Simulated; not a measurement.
**KCNO: a listed cell, distorted in several ways**

Nothing is relaxed unless a step says so.

Method: DFT PBE, scalar-relativistic, plane waves, PAW.

**1. The structure to begin with**

It takes space group Fmmm (No. 69, orthorhombic). The conventional cell has a = 7.147 Å, b = 8.595 Å, c = 8.778 Å, α = 90.00°, β = 90.00°, γ = 90.00°. K (site symmetry 222) is surrounded by 4 N at 2.95 Å and 4 O at 2.99 Å. C (site symmetry mmm) is surrounded by 2 O at 1.18 Å. C (site symmetry mmm) has 2 N at 1.25 Å as nearest neighbours. Around N (site symmetry mm2) lie 1 C at 1.25 Å. Around O (site symmetry m2m) lie 1 C at 1.18 Å.

As a file:

```
CELL_PARAMETERS angstrom
0.00000 4.29755 4.38919
3.57356 0.00000 4.38919
3.57356 4.29755 0.00000
ATOMIC_POSITIONS crystal
K 0.25000 0.25000 0.25000
K 0.75000 0.75000 0.75000
C 0.00000 0.00000 0.00000
C 0.50000 0.50000 0.50000
N 0.35772 0.35772 0.64228
N 0.64228 0.64228 0.35772
O 0.86319 0.13681 0.86319
O 0.13681 0.86319 0.13681
```

The structure comes from the Materials Project (structure only).

**2. A change within a subgroup**

What differs from the listed cell: strain xx, yy, zz, yz, xz, xy = +6.3, +5.3, -3.2, +0.0, +0.0, +0.0 %; atoms moved by 0.15 Å root mean square, at most 0.34 Å.

Contents of input.yaml:

```yaml
crystal:
  lattice:
    - [0.0, 4.5256251908, 4.2482931294]
    - [3.7976894323, 0.0, 4.2482931294]
    - [3.7976894323, 4.5256251908, 0.0]
  atoms:
    - { symbol: K, position: [0.2521722811, 0.2521722811, 0.2478277189] }
    - { symbol: K, position: [0.7521722811, 0.7521722811, 0.7478277189] }
    - { symbol: C, position: [0.038201339, 0.038201339, -0.038201339] }
    - { symbol: C, position: [0.4914579451, 0.4914579451, 0.5085420549] }
    - { symbol: "N", position: [0.3424279502, 0.3424279502, 0.6575720498] }
    - { symbol: "N", position: [0.6278454529, 0.6278454529, 0.3721545471] }
    - { symbol: O, position: [0.8476840731, 0.1480386776, 0.8519613224] }
    - { symbol: O, position: [0.1480386776, 0.8476840731, 0.1523159269] }
basis:
  ecutwfc: 420
kpoints:
  mp_grid: { grid: [6, 6, 6] }
hamiltonian:
  xc: pbe
scf:
  occupations: { method: gaussian, width: 0.02 }
output:
  forces: true
  stress: true
  eigenvalues: true
```

The run is started by

```
> dft run input.yaml --threads 1 --pin off --max-ram 2560MiB --backend cpu --events-out ev --progress --plain --runs-dir out
```

The program printed, shortened:

```text
Warning: RAYON_NUM_THREADS=1 ignored (pool sized by the plan → 1); use --threads N
[...]
Pseudopotentials: kind: paw
Pseudopotential: K, paw, valence charge 9, recommended cutoff 420 eV (normal), K.paw
Pseudopotential: C, paw, valence charge 4, recommended cutoff 420 eV (normal), C.paw
Pseudopotential: N, paw, valence charge 5, recommended cutoff 420 eV (normal), N.paw
Pseudopotential: O, paw, valence charge 6, recommended cutoff 420 eV (normal), O.paw
Functional definition: PBE
[...]
Crystal: 8 atoms, lattice volume = 146.030 Å³
Basis set: ecut = 420 eV, 2877 PW (Γ), exchange–correlation on 90×80×80 points (8 copies of the dense FFT grid, shifted against one another)
Bands: 32, of which v1, the nominal top of the filled ones, is band 24 counted from 1 (23 counted from 0)
Symmetry: 4 space group operations
Space group: Fmm2 (ITA 42), of the structure as read, at distance tolerance 5.3e-5 Å
k-points: 46 of 216 (time reversal used)
[...]
SCF iter   1: F=—  HF=-5478.423256 eV  |F-HF|=—  |Δ(HF+E_count)|=         —  Δρ=2.21e-2  dr2=1.23e0  ethr=1.77e-3  ⟨swp⟩=6.7  Hψ=7287  notcnv=0  defer=2
[...]
SCF iter  15: F=-5478.187848 eV  HF=-5478.187848 eV  |F-HF|=1.08e-8  |Δ(HF+E_count)|=   1.05e-8  Δρ=4.20e-6  dr2=2.44e-8  ethr=2.08e-10  ⟨swp⟩=10.5  Hψ=6576  notcnv=0
[...]
SCF converged after 15 iterations
Free energy (F): -5478.187848 eV
[...]
E sigma→0 (E₀):  -5478.187666 eV
Entropy (-TS):   -0.000365 eV (-0.046 meV/atom)
Fermi energy:    3.128476 eV
[...]
--- Forces (eV/Å), atoms counted from 1 ---
  atom   1  K     -0.00000000     0.00000000    -0.02513262
  atom   2  K      0.00000000     0.00000000    -0.02513262
  atom   3  C      0.00000000     0.00000000    -3.41349061
  atom   4  C      0.00000000     0.00000000    -6.91342798
  atom   5  N      0.00000000     0.00000000    -0.25668936
  atom   6  N      0.00000000     0.00000000     6.75217333
  atom   7  O      0.00000000     8.38520534     1.94089718
  atom   8  O      0.00000000    -8.38520534     1.94089718
[...]
--- Stress (GPa, compression-positive) ---
       -1.289488       0.000000       0.000000
        0.000000     -27.810012       0.000000
        0.000000       0.000000       6.046352
  P = ⅓ Tr σ = -7.6844 GPa (-76.844 kbar)
--- Band table (eV; the first three rows and the last of 46) ---
[...]
```

It took 31 s on 1 thread of Arm Neoverse V1, shared host; peak memory 0.45 GiB.

**3. Changed: ecutwfc 22.0 Ry**

Edit input.yaml of step 2 so:

```diff
@@ -15,3 +15,3 @@
 basis:
-  ecutwfc: 420
+  ecutwfc: "22.0 Ry"
 kpoints:
@@ -24,3 +24,3 @@
   forces: true
+  eigenvalues: true
   stress: true
-  eigenvalues: true
```

The run is started by

```
> dft run input.yaml --threads 1 --pin off --max-ram 2560MiB --backend cpu --events-out ev --progress --plain --runs-dir out
```

The program printed:

```text
Warning: basis.ecutwfc = 299.325248705868 eV is below the records' recommended 420 eV, and the density's cutoff is lower with it unless basis.ecutrho_ratio is high enough to keep the records' density cutoff: compare with a run at a higher cutoff
Warning: RAYON_NUM_THREADS=1 ignored (pool sized by the plan → 1); use --threads N
Engine: dft, aarch64-unknown-linux-gnu
[... 6 set-up lines as earlier in the session ...]
  parameter kappa = 0.804
  parameter beta = 0.06672455060314922
  exchange = pbe_x(kappa = kappa, mu = beta*pi^2/3)
  correlation = pbe_c(beta = beta)
Crystal: 8 atoms, lattice volume = 146.030 Å³
Basis set: ecut = 299.325248705868 eV, 1709 PW (Γ), exchange–correlation on 72×72×72 points (8 copies of the dense FFT grid, shifted against one another)
Bands: 32, of which v1, the nominal top of the filled ones, is band 24 counted from 1 (23 counted from 0)
[... 2 set-up lines as earlier in the session ...]
k-points: 46 of 216 (time reversal used)
Non-local potential: K, projectors of the file, l = 0: 3, l = 1: 2, l = 2: 2
Non-local potential: C, projectors of the file, l = 0: 2, l = 1: 2, l = 2: 1
Non-local potential: N, projectors of the file, l = 0: 2, l = 1: 2, l = 2: 1
Non-local potential: O, projectors of the file, l = 0: 2, l = 1: 2, l = 2: 1
PAW form: soft (Blöchl's): semilocal exchange-correlation on the pseudo side does not see the compensation charge
PAW one-centre angular grid: K, 110 points (default); XC on 64 Gauss nodes
PAW one-centre angular grid: C, 110 points (default); XC on 64 Gauss nodes
PAW one-centre angular grid: N, 110 points (default); XC on 64 Gauss nodes
PAW one-centre angular grid: O, 110 points (default); XC on 64 Gauss nodes
Initial density: superposition of atomic densities (neutral atoms: chi_scale 0, normalization atom), corrected by the library's trained network
Initial wavefunctions: pseudopotential atomic-orbital guess
Functional: x = pbe(κ = 0.804, μ = 0.2195149727645171), c = pbe(β = 0.06672455060314922)
SCF iter   1: F=—  HF=-5476.666418 eV  |F-HF|=—  |Δ(HF+E_count)|=         —  Δρ=2.58e-2  dr2=1.28e0  ethr=1.77e-3  ⟨swp⟩=6.6  Hψ=7223  notcnv=0  defer=3
preconditioner: auto → Resta (q_TF=auto, 2.267 Å⁻¹)  ε∞=3.1  [insulator: Δε(μ)=0.709 eV  Ē_g=14.132 eV  σ=0.020 eV  W_gap=1.00  n_scr=26 (ndim 8)  ℏωp=20.4 eV  f_vac=0.100  D(μ)=0.00/eV (n_scr^D=0)  ε∞_Penn≈3.1]
SCF iter   2: F=—  HF=-5476.808900 eV  |F-HF|=—  |Δ(HF+E_count)|=   1.42e-1  Δρ=7.13e-2  dr2=1.16e1  ethr=1.77e-3  ⟨swp⟩=2.2  Hψ=2617  notcnv=0  defer=152  recentre
preconditioner: auto → LDOS  [metal: Δε(μ)=0.008 eV  Ē_g=12.855 eV  σ=0.020 eV  W_gap=0.21  n_scr=26 (ndim 8)  ℏωp=19.4 eV  f_vac=0.100  D(μ)=10.13/eV (n_scr^D=104)  β→1.0]
SCF iter   3: F=—  HF=-5476.575837 eV  |F-HF|=—  |Δ(HF+E_count)|=   2.33e-1  Δρ=2.02e-2  dr2=8.97e-1  ethr=1.77e-3  ⟨swp⟩=2.2  Hψ=2407  notcnv=0  defer=8
SCF iter   4: F=—  HF=-5476.462008 eV  |F-HF|=—  |Δ(HF+E_count)|=   1.14e-1  Δρ=1.17e-2  dr2=3.20e-1  ethr=1.77e-3  ⟨swp⟩=2.0  Hψ=1672  notcnv=0  defer=33
automatic band count: iteration 4 solves 31 bands in place of 32: the levels show a gap, and the empty bands left out lie too high to hold charge; the band table lists the bands solved (type scf.n_extra_bands for more)
SCF iter   5: F=—  HF=-5476.432066 eV  |F-HF|=—  |Δ(HF+E_count)|=   2.99e-2  Δρ=7.73e-3  dr2=1.46e-1  ethr=6.67e-4  ⟨swp⟩=2.0  Hψ=1765  notcnv=0  defer=109
SCF iter   6: F=—  HF=-5476.426703 eV  |F-HF|=—  |Δ(HF+E_count)|=   5.36e-3  Δρ=3.38e-3  dr2=2.68e-2  ethr=3.05e-4  ⟨swp⟩=5.8  Hψ=3935  notcnv=0  defer=105
automatic band count: iteration 6 solves 32 bands in place of 31: the levels no longer show a gap clear of their residuals, so the SCF keeps every band
SCF iter   7: F=—  HF=-5476.425356 eV  |F-HF|=—  |Δ(HF+E_count)|=   1.35e-3  Δρ=8.57e-4  dr2=1.08e-3  ethr=5.58e-5  ⟨swp⟩=1.2  Hψ=1850  notcnv=0  defer=122
SCF iter   8: F=—  HF=-5476.425226 eV  |F-HF|=—  |Δ(HF+E_count)|=   1.30e-4  Δρ=7.55e-4  dr2=1.33e-3  ethr=2.24e-6  ⟨swp⟩=2.0  Hψ=2127  notcnv=0  defer=122
SCF iter   9: F=—  HF=-5476.425181 eV  |F-HF|=—  |Δ(HF+E_count)|=   4.50e-5  Δρ=3.93e-4  dr2=3.50e-4  ethr=2.24e-6  ⟨swp⟩=1.0  Hψ=1345  notcnv=0  defer=122
SCF iter  10: F=—  HF=-5476.425172 eV  |F-HF|=—  |Δ(HF+E_count)|=   8.85e-6  Δρ=1.91e-4  dr2=9.73e-5  ethr=7.28e-7  ⟨swp⟩=1.0  Hψ=1345  notcnv=0  defer=122
SCF iter  11: F=—  HF=-5476.425133 eV  |F-HF|=—  |Δ(HF+E_count)|=   3.94e-5  Δρ=2.53e-5  dr2=7.76e-7  ethr=2.03e-7  ⟨swp⟩=1.0  Hψ=1346  notcnv=0  defer=122
SCF iter  12: F=—  HF=-5476.425133 eV  |F-HF|=—  |Δ(HF+E_count)|=   1.90e-7  Δρ=2.49e-5  dr2=1.49e-6  ethr=1.62e-9  ⟨swp⟩=2.0  Hψ=2264  notcnv=0  defer=122
SCF iter  13: F=-5476.425133 eV  HF=-5476.425133 eV  |F-HF|=2.82e-8  |Δ(HF+E_count)|=   7.63e-8  Δρ=4.13e-6  dr2=3.48e-8  ethr=2.08e-10  ⟨swp⟩=9.2  Hψ=6697  notcnv=0
SCF 1 converged in 13 iterations: F = -5476.425133 eV  dr2 = 3.48e-8
SCF converged after 13 iterations
Free energy (F): -5476.425133 eV
Harris-Foulkes:  -5476.425133 eV  (|F-HF|=2.82e-8)
Internal energy: -5476.424739 eV  (E = F + TS)
E sigma→0 (E₀):  -5476.424936 eV
Entropy (-TS):   -0.000393 eV (-0.049 meV/atom)
Fermi energy:    3.135157 eV
--- Per-component energies (eV) ---
  E_band       = -390.545455
  E_kinetic    = 1284.849443
  E_local      = -2902.841019  (includes V_loc(G=0)·N_el)
  E_nonlocal   = 257.643511
  E_hartree    = 962.364930
  E_xc         = -628.508806
  E_vxc        = -781.529060  (∫ρ·V_xc dr)
  E_paw        = -2326.293570  (= ΣΔE_a)
  E_vpaw       = -173.418610  (= ΣTr[D̂ρ^β])
  E_aug_tail   = 0.019849  (compensation charges beyond the density's cutoff)
  E_ewald      = -2123.659078
  E_smearing   = -0.000393  (= −TS)
  E_closure    = -0.000000  (closes the sum)
  Σ components = -5476.425133   (vs F -5476.425133, Δ=0.00e0)
--- Forces (eV/Å), atoms counted from 1 ---
  atom   1  K      0.00000000     0.00000000    -0.02501387
  atom   2  K      0.00000000     0.00000000    -0.02501387
  atom   3  C      0.00000000     0.00000000    -3.29870030
  atom   4  C      0.00000000     0.00000000    -6.72198798
  atom   5  N      0.00000000     0.00000000    -0.51028363
  atom   6  N      0.00000000     0.00000000     6.81282233
  atom   7  O      0.00000000     8.22296023     1.88409742
  atom   8  O      0.00000000    -8.22296023     1.88409742
  max |Σ_I F_I| component: 1.75e-5 eV/Å
--- Stress (GPa, compression-positive) ---
       -1.376394       0.000000       0.000000
        0.000000     -27.333778       0.000000
        0.000000       0.000000       6.459323
  P = ⅓ Tr σ = -7.4169 GPa (-74.169 kbar)
--- Band table (eV; the first three rows and the last of 46) ---
  k-point 0: bands = ["-26.5134", "-26.4837", "-18.8803", "-17.9320", "-14.4992", "-12.1976", "-10.1349", "-10.1032", "-10.0307", "-9.9382", "-9.9215", "-9.8790", "-7.1989", "-4.7598", "-3.2869", "-3.2324", "-1.4952", "-1.2109", "-1.1964", "-1.0913", "-0.8635", "-0.1036", "2.8379", "2.9828", "3.1063", "4.3697", "5.9735", "8.6273", "8.9921", "9.8930", "10.0594", "10.2271"]
  k-point 1: bands = ["-26.5113", "-26.4855", "-18.8810", "-17.9335", "-14.5013", "-12.2043", "-10.1151", "-10.0970", "-10.0349", "-9.9349", "-9.9206", "-9.8927", "-7.1894", "-4.7516", "-3.3094", "-3.2383", "-1.4181", "-1.2275", "-1.1883", "-1.1016", "-0.8980", "-0.1694", "2.8524", "2.9373", "3.1721", "4.3519", "6.1510", "8.6100", "8.9835", "9.7253", "10.1527", "10.2446"]
  k-point 2: bands = ["-26.5055", "-26.4907", "-18.8833", "-17.9353", "-14.5051", "-12.2144", "-10.0838", "-10.0659", "-10.0407", "-9.9417", "-9.9287", "-9.9106", "-7.1752", "-4.7281", "-3.3490", "-3.2511", "-1.3329", "-1.2115", "-1.1587", "-1.1012", "-0.9446", "-0.2915", "2.8316", "2.8989", "3.2761", "4.3071", "6.6214", "8.4162", "9.2250", "9.4117", "9.9033", "10.2517"]
  k-point 45: bands = ["-26.5063", "-26.4889", "-18.8901", "-17.9389", "-14.5037", "-12.2028", "-10.1151", "-10.1150", "-9.9904", "-9.9604", "-9.9229", "-9.8613", "-7.1309", "-4.7209", "-3.3920", "-3.2541", "-1.3912", "-1.3563", "-1.2574", "-1.1419", "-0.8780", "-0.1790", "2.9687", "3.1131", "3.1578", "4.2949", "6.6188", "9.0046", "9.2686", "9.5899", "9.6806", "9.7103"]
```

Wall time 23 s (1 thread of Arm Neoverse V1, shared host); peak memory 0.36 GiB.

```tsv
run	ending	energy change	pressure (GPa)	gap (eV)	force (eV/Å)	cycles	time
step 2	converged	0	-7.7	0.00	8.61	15	31 s
variant	converged	+220.3 meV/atom	-7.4	0.00	8.44	13	23 s
```

Changing the cutoff moves the energy by +220.3 meV/atom, and the largest force goes from 8.61 to 8.44 eV/Å. The lower cutoff gives the higher energy: the smaller basis describes the state less well. The log warns that the cutoff is under what these potentials recommend, so the shift is basis error. The variant is not converged in its settings.

**4. A change within the space group**

What differs from the listed cell: strain xx, yy, zz, yz, xz, xy = +4.0, -0.8, -7.4, +0.0, +0.0, +0.0 %; atoms moved by 0.15 Å root mean square, at most 0.30 Å.

Contents of input.yaml:

```yaml
crystal:
  lattice:
    - [0.0, 4.264204981, 4.064078993]
    - [3.7151402887, 0.0, 4.064078993]
    - [3.7151402887, 4.264204981, 0.0]
  atoms:
    - { symbol: K, position: [0.25, 0.25, 0.25] }
    - { symbol: K, position: [0.75, 0.75, 0.75] }
    - { symbol: C, position: [0.0, 0.0, 0.0] }
    - { symbol: C, position: [0.5, 0.5, 0.5] }
    - { symbol: "N", position: [0.3235641999, 0.3235641999, 0.6764358001] }
    - { symbol: "N", position: [0.6764358001, 0.6764358001, 0.3235641999] }
    - { symbol: O, position: [0.861909846, 0.138090154, 0.861909846] }
    - { symbol: O, position: [0.138090154, 0.861909846, 0.138090154] }
basis:
  ecutwfc: 420
kpoints:
  mp_grid: { grid: [6, 6, 6] }
hamiltonian:
  xc: pbe
scf:
  occupations: { method: gaussian, width: 0.02 }
output:
  forces: true
  stress: true
  eigenvalues: true
```

The run is started by

```
> dft run input.yaml --threads 1 --pin off --max-ram 2560MiB --backend cpu --events-out ev --progress --plain --runs-dir out
```

The program printed, shortened:

```text
Warning: RAYON_NUM_THREADS=1 ignored (pool sized by the plan → 1); use --threads N
[...]
[... 6 set-up lines as earlier in the session ...]
[...]
Crystal: 8 atoms, lattice volume = 128.767 Å³
Basis set: ecut = 420 eV, 2523 PW (Γ), exchange–correlation on 80×80×80 points (8 copies of the dense FFT grid, shifted against one another)
Bands: 32, of which v1, the nominal top of the filled ones, is band 24 counted from 1 (23 counted from 0)
Symmetry: 8 space group operations
Space group: Fmmm (ITA 69), of the structure as read, at distance tolerance 5.0e-5 Å
[...]
SCF iter   8: F=-5479.466068 eV  HF=-5479.466068 eV  |F-HF|=3.91e-8  |Δ(HF+E_count)|=   6.27e-7  Δρ=3.82e-6  dr2=1.89e-8  ethr=2.08e-10  ⟨swp⟩=9.7  Hψ=6496  notcnv=0
[...]
SCF converged after 8 iterations
Free energy (F): -5479.466068 eV
[...]
E sigma→0 (E₀):  -5479.466068 eV
Fermi energy:    5.491598 eV
[...]
--- Forces (eV/Å), atoms counted from 1 ---
  atom   1  K      0.00000000     0.00000000    -0.00000000
  atom   2  K     -0.00000000    -0.00000000     0.00000000
  atom   3  C     -0.00000000     0.00000000    -0.00000000
  atom   4  C     -0.00000000     0.00000000     0.00000000
  atom   5  N     -0.00000000    -0.00000000     8.19902428
  atom   6  N      0.00000000     0.00000000    -8.19902428
  atom   7  O      0.00000000     0.75236828    -0.00000000
  atom   8  O     -0.00000000    -0.75236828     0.00000000
[...]
--- Stress (GPa, compression-positive) ---
        0.941410      -0.000000       0.000000
       -0.000000      -0.525027       0.000000
        0.000000       0.000000     -24.128507
  P = ⅓ Tr σ = -7.9040 GPa (-79.040 kbar)
--- Band table (eV; the first three rows and the last of 46) ---
[...]
```

Wall time 13 s (1 thread of Arm Neoverse V1, shared host); peak memory 0.44 GiB.

**5. A change within the space group**

What differs from the listed cell: strain xx, yy, zz, yz, xz, xy = +6.9, +3.4, +4.5, +0.0, +0.0, +0.0 %; atoms moved by 0.06 Å root mean square, at most 0.10 Å.

Contents of input.yaml:

```yaml
crystal:
  lattice:
    - [0.0, 4.4435419094, 4.5863043433]
    - [3.8217037286, 0.0, 4.5863043433]
    - [3.8217037286, 4.4435419094, 0.0]
  atoms:
    - { symbol: K, position: [0.25, 0.25, 0.25] }
    - { symbol: K, position: [0.75, 0.75, 0.75] }
    - { symbol: C, position: [0.0, 0.0, 0.0] }
    - { symbol: C, position: [0.5, 0.5, 0.5] }
    - { symbol: "N", position: [0.345780005, 0.345780005, 0.654219995] }
    - { symbol: "N", position: [0.654219995, 0.654219995, 0.345780005] }
    - { symbol: O, position: [0.8563876043, 0.1436123957, 0.8563876043] }
    - { symbol: O, position: [0.1436123957, 0.8563876043, 0.1436123957] }
basis:
  ecutwfc: 420
kpoints:
  mp_grid: { grid: [6, 6, 6] }
hamiltonian:
  xc: pbe
scf:
  occupations: { method: gaussian, width: 0.02 }
output:
  forces: true
  stress: true
  eigenvalues: true
  populations: true
```

The run is started by

```
> dft run input.yaml --threads 1 --pin off --max-ram 2560MiB --backend cpu --events-out ev --progress --plain --runs-dir out
```

The program printed, shortened:

```text
Warning: RAYON_NUM_THREADS=1 ignored (pool sized by the plan → 1); use --threads N
[...]
[... 6 set-up lines as earlier in the session ...]
[...]
Crystal: 8 atoms, lattice volume = 155.768 Å³
Basis set: ecut = 420 eV, 3033 PW (Γ), exchange–correlation on 90×80×80 points (8 copies of the dense FFT grid, shifted against one another)
Bands: 32, of which v1, the nominal top of the filled ones, is band 24 counted from 1 (23 counted from 0)
[... 1 set-up line as earlier in the session ...]
Space group: Fmmm (ITA 69), of the structure as read, at distance tolerance 5.4e-5 Å
[...]
  atom   1  K      0.00000000     0.00000000     0.00000000
  atom   2  K     -0.00000000    -0.00000000     0.00000000
  atom   3  C      0.00000000     0.00000000     0.00000000
  atom   4  C      0.00000000    -0.00000000     0.00000000
  atom   5  N      0.00000000    -0.00000000     7.19828785
  atom   6  N     -0.00000000     0.00000000    -7.19828785
  atom   7  O     -0.00000000     7.30816052     0.00000000
  atom   8  O      0.00000000    -7.30816052     0.00000000
[...]
--- Stress (GPa, compression-positive) ---
       -1.605249       0.000000       0.000000
        0.000000     -21.365911       0.000000
        0.000000       0.000000     -22.310073
  P = ⅓ Tr σ = -15.0937 GPa (-150.937 kbar)
--- Band table (eV; the first three rows and the last of 46) ---
[...]
--- Löwdin populations: 8 sites ---
  site symbol       q [e]
     0      K      8.1917
     1      K      8.1917
     2      C      3.2950
     3      C      3.9202
     4      N      5.7623
     5      N      5.7623
     6      O      6.2606
     7      O      6.2606
  spilling = 0.007412 (of n_electrons = 48.000000)
```

It took 19 s on 1 thread of Arm Neoverse V1, shared host; peak memory 0.47 GiB.

Site by site:

```tsv
atom	Löwdin electrons
K1	8.19
K2	8.19
C3	3.29
C4	3.92
N5	5.76
N6	5.76
O7	6.26
O8	6.26
```

The Löwdin counts miss 0.36 of the 48 electrons, which the atomic orbitals do not span, so they are no charges.

**6. Results**

```
step                             case  energy (meV/atom)  pressure (GPa)  largest force (eV/Å)  gap on the mesh (eV)
             listed cell, run earlier                  0            -0.9                  0.62                  2.00
   2       a change within a subgroup             +404.0            -7.7                  8.61                  0.00
   4  a change within the space group             +244.2            -7.9                  8.20                  2.17
   5  a change within the space group             +307.9           -15.1                  7.31                  1.07
```

Energies are counted from the listed cell, with the smearing taken to zero. A gap of 0.00 means none on the mesh at this level.

What this shows: At the listed geometry the pressure is -0.9 GPa and the largest force 0.62 eV/Å: not this functional's equilibrium. No comparable point lies below the listed cell. The costliest is step 2, at 404 meV/atom. Among the distorted cells of the listed formula and level the largest force, 8.61 eV/Å, comes in step 2, shared by 2 atoms. Among the distorted cells of the listed formula and level the gap runs from none (metal) to 2.17 eV. The final runs have no spin polarisation, so no magnetic state was tried and one may lie lower.

The gaps are Kohn-Sham values of a semilocal functional, not quasiparticle or optical gaps. Such gaps usually fall short of the measured ones.
